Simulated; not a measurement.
**Al2FeO4 (Fd-3m): relaxation of the ions, by script**

The task is a relaxation of the ions, for Al2FeO4 (Fd-3m).

Computed with the Python package of the program. Level of theory: DFT PBEsol, plane waves, PAW.

## Step 1: The system

It takes space group Fd-3m (No. 227, cubic). Conventional cell: a = 8.156 Å, b = 8.156 Å, c = 8.156 Å, α = 90.00°, β = 90.00°, γ = 90.00°. Al (site symmetry -3m) has 6 O at 1.94 Å in its first shell of neighbours. Fe (site symmetry -43m) is surrounded by 4 O at 1.95 Å. O (site symmetry 3m) has 3 Al at 1.94 Å and 1 Fe at 1.95 Å in its first shell of neighbours.

No structure file is read: the coordinates are typed or built in the script.

## Step 2: Script

Input file relax.py:

```python
# -*- coding: utf-8 -*-
import logging
import sys

import dft as az
from ase import Atoms
from ase.data import atomic_numbers
from ase.io import write
import numpy as np
import spglib

logging.basicConfig(stream=sys.stdout, format="%(name)s: %(message)s")
logger = logging.getLogger("dft_job")
logger.setLevel(logging.INFO)

config = {
    "functional": "pbesol",
    "k_length": 19,
    "smearing": "fermi_dirac",
    "sigma": 0.05,
    "tolerance": 1e-09,
    "force_tol": 0.05,
}

atoms = Atoms(
    ["Al", "Al", "Al", "Al", "Fe", "Fe", "O", "O", "O", "O", "O", "O", "O", "O"],
    scaled_positions=[
        (0.125, 0.125, 0.125),
        (0.625, 0.125, 0.125),
        (0.125, 0.125, 0.625),
        (0.125, 0.625, 0.125),
        (0.75, 0.75, 0.75),
        (0.5, 0.5, 0.5),
        (0.8883, 0.8883, 0.8883),
        (0.9149, 0.3617, 0.3617),
        (0.8883, 0.8883, 0.3351),
        (0.3617, 0.9149, 0.3617),
        (0.3351, 0.8883, 0.8883),
        (0.3617, 0.3617, 0.3617),
        (0.8883, 0.3351, 0.8883),
        (0.3617, 0.3617, 0.9149),
    ],
    cell=[
        (0.0, 4.077895, 4.077895),
        (4.077895, 0.0, 4.077895),
        (4.077895, 4.077895, 0.0),
    ],
    pbc=True,
)
atoms.set_initial_magnetic_moments([0.0, 0.0, 0.0, 0.0, 4.5, 4.5, 0.0, 0.0, 0.0, 0.0, 0.0, 0.0, 0.0, 0.0])
system = az.Crystal.from_ase(atoms)

base = (
    system.move(13, to=(0.373961, 0.373961, 0.902639)).calculation()
    .functional(config["functional"])
    .basis(38 * az.Ry)
    .kpoints(length=config["k_length"])
    .occupations(config["smearing"], width=config["sigma"])
    .spin("collinear")
    .scf(tolerance=config["tolerance"])
    .relax(force_tolerance=config["force_tol"])
    .stress()
)
steps = []


def follow(event):
    if event["event"] != "relax_step":
        return
    row = event["data"]
    steps.append(row)
    logger.info(f"step {row['step']:3d}  E = {row['lagrangian_ev']:.5f} eV  largest force component = {row['allowed_force_max_ev_ang']:.4f} eV/A")


result = base.session().plan(threads=1).execute(on_event=follow)
rep = result.report

first, last = steps[0], steps[-1]
symbols = [site.symbol for site in result.lattice.sites]
logger.info(f"energy gained {first['lagrangian_ev'] - last['lagrangian_ev']:.4f} eV in {len(steps) - 1} steps")

relaxed = Atoms(symbols, positions=[site.position_ang for site in result.lattice.sites], cell=result.lattice.cell_ang, pbc=True)
write("relaxed.extxyz", relaxed, format="extxyz")

fractions = [site.position_frac for site in result.lattice.sites]
numbers = [atomic_numbers[s] for s in symbols]
for tolerance in (1e-3, 1e-2, 1e-1):
    print(f"space group at {tolerance} A:", spglib.get_spacegroup((result.lattice.cell_ang, fractions, numbers), symprec=tolerance))

logger.info("%-22s %14.5f eV" % ("F = E - TS", rep["free_energy_ev"]))
logger.info("%-22s %14.5f eV" % ("E", rep["internal_energy_ev"]))
logger.info("%-22s %14.5f eV" % ("Harris-Foulkes", rep["harris_foulkes_ev"]))
logger.info("%-22s %14.5f eV" % ("Fermi level", rep["fermi_energy_ev"]))

print("site moments (muB):", [round(m, 2) for m in rep["site_moments_mub"]])
print("electrons up, down:", [round(n, 3) for n in rep["spin_occupation_sums"]])

principal = np.linalg.eigvalsh(np.array(rep["stress_gpa"]))
mises = np.sqrt(0.5 * sum((principal[i] - principal[i - 1]) ** 2 for i in range(3)))
print("principal stresses (GPa, compression positive):", np.round(principal, 3))
logger.info(f"mean {principal.mean():.3f} GPa, von Mises {mises:.3f} GPa, PV = {principal.mean() * rep['setup']['cell_volume_ang3'] / 160.21766:.4f} eV")
```

## Step 3: The input behind the calls

The engine receives this input:

```yaml
crystal:
  lattice:
    - [0.0, 4.077895, 4.077895]
    - [4.077895, 0.0, 4.077895]
    - [4.077895, 4.077895, 0.0]
  atoms:
    - { symbol: Al, position: [0.125, 0.125, 0.125], spin: 0.0 }
    - { symbol: Al, position: [0.6249999999999999, 0.125, 0.125], spin: 0.0 }
    - { symbol: Al, position: [0.125, 0.125, 0.625], spin: 0.0 }
    - { symbol: Al, position: [0.12500000000000006, 0.625, 0.12499999999999994], spin: 0.0 }
    - { symbol: Fe, position: [0.75, 0.75, 0.75], spin: 4.5 }
    - { symbol: Fe, position: [0.5, 0.5, 0.5], spin: 4.5 }
    - { symbol: O, position: [0.8883, 0.8883, 0.8883], spin: 0.0 }
    - { symbol: O, position: [0.9149, 0.3617, 0.3617], spin: 0.0 }
    - { symbol: O, position: [0.8883, 0.8883, 0.3351], spin: 0.0 }
    - { symbol: O, position: [0.3617, 0.9149, 0.3617], spin: 0.0 }
    - { symbol: O, position: [0.3351, 0.8883, 0.8883], spin: 0.0 }
    - { symbol: O, position: [0.3617, 0.3617, 0.3617], spin: 0.0 }
    - { symbol: O, position: [0.8883, 0.3351, 0.8883], spin: 0.0 }
    - { symbol: O, position: [0.373961, 0.373961, 0.902639], spin: 0.0 }
basis:
  ecutwfc: 517.016338673772
kpoints:
  mp_grid:
    grid: [4, 4, 4]
hamiltonian:
  xc: pbesol
magnetization:
  spin_polarized: true
scf:
  convergence:
    dr2_threshold: 1.0e-09
  occupations:
    method: fermi_dirac
    width: 0.05
relax:
  f_tol: 0.05
output:
  stress: true
```

## Step 4: The run

Started as:

```sh
> python relax.py
```

Output:

```text
DeckWarning: where an SCF of this run starts from atoms to list the orders of its open shells, Fe (sites 4, 5, from 0) starts with 4.00 μB on its 3d shell, in the place of the 4.50 μB that the deck gives it: its open shells can hold no more by Hund's first rule. To start from spheres of the given moment, type scf.initial_density.shell_occupations: []
RunWarning: the starting moments were not kept: 1 of 2 ended reversed and 1 kept their direction, counting a site from 0.1 μB. The largest reversed, site 5 (counted from 0, in the order of the report's site_moments_mub), started with +4.5 μB and closes at -3.1e0 μB in its sphere. The net magnetisation is 1.8e-2 μB in size, at most 0.1 of the 9 μB that the starting moments add up to as vectors. [...]
dft_job: step   1  E = -15496.24675 eV  largest force component = 1.5929 eV/A
dft_job: step   2  E = -15496.35782 eV  largest force component = 0.8540 eV/A
dft_job: step   3  E = -15496.39632 eV  largest force component = 0.0085 eV/A
dft_job: energy gained 0.1496 eV in 2 steps
space group at 0.001 A: R3m (160)
space group at 0.01 A: Fd-3m (227)
space group at 0.1 A: Fd-3m (227)
dft_job: F = E - TS               -15496.39632 eV
dft_job: E                        -15496.28778 eV
dft_job: Harris-Foulkes           -15496.39632 eV
dft_job: Fermi level                  11.19096 eV
site moments (muB): [-0.0, -0.0, 0.0, -0.0, 3.12, -3.12, 0.07, -0.07, 0.07, -0.07, 0.07, -0.07, 0.07, -0.07]
electrons up, down: [46.0, 46.0]
principal stresses (GPa, compression positive): [-2.288 -2.287 -2.28 ]
dft_job: mean -2.285 GPa, von Mises 0.008 GPa, PV = -1.9342 eV
```

(Warnings from the package without file and line, shortened, repeats left out.)

It took 6.9 min on 1 thread of Arm Neoverse V1, shared host; peak memory 0.99 GiB.

It wrote relaxed.extxyz:

```xyz
14
Lattice="0.0 4.077895 4.077895 4.077895 0.0 4.077895 4.077895 4.077895 0.0" Properties=species:S:1:pos:R:3 pbc="T T T"
Al       1.01941689       1.01941689       1.02672551
Al       1.01931676       3.05851301       3.06562621
Al       3.05834217       3.05834217       1.02690832
Al       3.05851301       1.01931676       3.06562621
Fe       6.11712283       6.11712283       6.12352002
Fe       4.07831634       4.07831634       4.08436856
O        7.25590712       7.25590712       7.26312793
O        2.93885363       5.21679263       5.22412405
O        4.97778509       4.97778509       7.26323975
O        5.21679263       2.93885363       5.22412405
O        7.25579307       4.97746770       4.98493899
O        2.93868068       2.93868068       2.94609553
O        4.97746770       7.25579307       4.98493899
O        5.21716958       5.21716958       2.94611155
```

## Step 5: What the engine kept of the run

From the engine's report, whether the script printed it or not:

```tsv
item	value
SCF cycles in all	63
k-points solved	24
plane waves	3695
bands	65
valence electrons	92
free energy (eV)	-15496.39632
Fermi level (eV)	11.191
pressure (GPa; positive when compressed)	-2.28
```

## Step 6: The relaxation, step by step

Relaxation path:

```
step  energy from step 1 (eV/cell)  largest force component (eV/Å)
   1                        0.0000                          1.5929
   2                       -0.1111                          0.8540
   3                       -0.1496                          0.0085
```

Step 1 is the start.

## Step 7: Summary of results

| quantity | value |
| --- | --- |
| free energy | -15496.3963 eV (-1106.8855 eV/atom) |
| moment, net / absolute | 0.00 / 7.85 μB per cell |
| moves of the relaxation | 2 |
| energy gained | 10.7 meV/atom |
| last largest force component | 0.0085 eV/Å |

In words: The relaxation took 2 moves; the largest shift is 0.105 Å, of atom 14 (O). The script had first distorted the structure, so the gain undoes that, in part or whole. Within 0.02 Å the atoms end in space group Fd-3m, from Cm at the start. Reading the output:
- The SCF didn't keep the moments it started from (some shrank, vanished or turned); what is printed is the state reached.
- The mesh is modest for a metal, so energies can be off by several to tens of meV an atom and pressures by half a GPa or more; differences at equal mesh fare better.
- The zero of the levels is a convention of the potentials, so an absolute Fermi energy is no work function.
- Energies along a relaxation are free energies. A last row that repeats the one before re-solves the same geometry more tightly.
- Without a Hubbard U or exact exchange, semilocal functionals often make such 3d compounds metallic or too weakly gapped. The starting moments were not kept in at least one run, so it stands on a weaker or other magnetic state than the one typed.
